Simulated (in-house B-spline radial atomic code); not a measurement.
# Tc: highest level by several methods

In exact Kohn-Sham theory the highest occupied level equals minus the energy to remove an electron. How near do common methods come for Tc?

The numbers are computed with in-house B-spline radial atomic code version 1 (scalar-relativistic (X2C), several functionals, spin-polarised; spherical all-electron atom at the radial basis limit), except any that are marked as measured or tabulated.

### Step 1. Starting point

- element: technetium (Z = 43)
- charge: 0
- electrons: 43
- configuration: [Kr] 4d5 5s2
- nucleus: Fermi, rms radius 4.411 fm

Outer shells as boxes (Hund's rule):

[Kr] 4d5 5s2
```
[Kr] core
4d [↑ ][↑ ][↑ ][↑ ][↑ ]
5s [↑↓]
```

Where spins are not typed, each open shell is filled with up spins first.

### Step 2. AM05, a GGA

Input settings:

```ini
Z = 43
electrons = 43.0
configuration = [Kr] 4d5 5s2
hamiltonian = x2c
method = am05
spin_polarised = True
nucleus = fermi
rms_radius = 4.411169945885085
mass_number = 97
atomic_mass = 96.90636072
speed_of_light = 137.035999084
```

### Step 3. PBE, a GGA

Settings: those of step 2 with these lines changed.

```diff
@@ -4,3 +4,3 @@
 hamiltonian = x2c
-method = am05
+method = pbe,pbe
 spin_polarised = True
```

### Step 4. OLYP, a GGA

Settings: those of step 3 with these lines changed.

```diff
@@ -4,3 +4,3 @@
 hamiltonian = x2c
-method = pbe,pbe
+method = optx,lyp
 spin_polarised = True
```

### Step 5. BHandHLYP, a global hybrid

Settings: those of step 4 with these lines changed.

```diff
@@ -4,3 +4,3 @@
 hamiltonian = x2c
-method = optx,lyp
+method = bhandhlyp
 spin_polarised = True
```

### Step 6. r2SCAN0, a global hybrid

Settings: those of step 5 with these lines changed.

```diff
@@ -4,3 +4,3 @@
 hamiltonian = x2c
-method = bhandhlyp
+method = r2scan0
 spin_polarised = True
```

### Step 7. M06-L, a meta-GGA

Settings: those of step 6 with these lines changed.

```diff
@@ -4,3 +4,3 @@
 hamiltonian = x2c
-method = r2scan0
+method = m06l
 spin_polarised = True
```

The tabulated ionisation energy is 7.11938 ± 3e-05 eV (measured; NIST Atomic Spectra Database). What does each method give, and which comes nearest?

The runs gave:

| method | rung | total energy (hartree) | −ε highest (eV) | −ε less tabulated (eV) |
| --- | --- | --- | --- | --- |
| AM05 | GGA | -4280.6755 | 4.239 (5s down) | -2.880 |
| PBE | GGA | -4284.9412 | 4.240 (5s down) | -2.879 |
| OLYP | GGA | -4286.6354 | 4.040 (5s down) | -3.080 |
| M06-L | meta-GGA | -4285.2238 | 4.261 (5s down) | -2.859 |
| BHandHLYP | global hybrid | -4285.3200 | 5.528 (5s down) | -1.591 |
| r2SCAN0 | global hybrid | -4285.3170 | 4.925 (5s down) | -2.194 |

What this shows: Against the tabulated ionisation energy, 7.11938 ± 3e-05 eV (measured; NIST Atomic Spectra Database), the best here is BHandHLYP (-1.591 eV) and the worst OLYP (-3.080 eV, or 43 %). Mean absolute error by rung (exchange-only levels left out): GGA 2.95 eV, meta-GGA 2.86 eV, global hybrid 1.89 eV. Relativistic terms that these runs lack can be as large as the gaps between close methods, so the nearest may be so by luck. PBE is off by -2.879 eV. Spin-orbit coupling is left out. The semilocal levels all lie too high, since self-interaction spoils the long-range potential; for them −ε is no ionisation energy.

**Sources of the measured values.**

NIST Atomic Spectra Database reports: ionisation energy of Tc 7.11938 eV.

Run times: 6 timed runs behind this needed 0.41 to 6.7 s of wall time each (median 0.54 s), on one thread (processor not recorded).
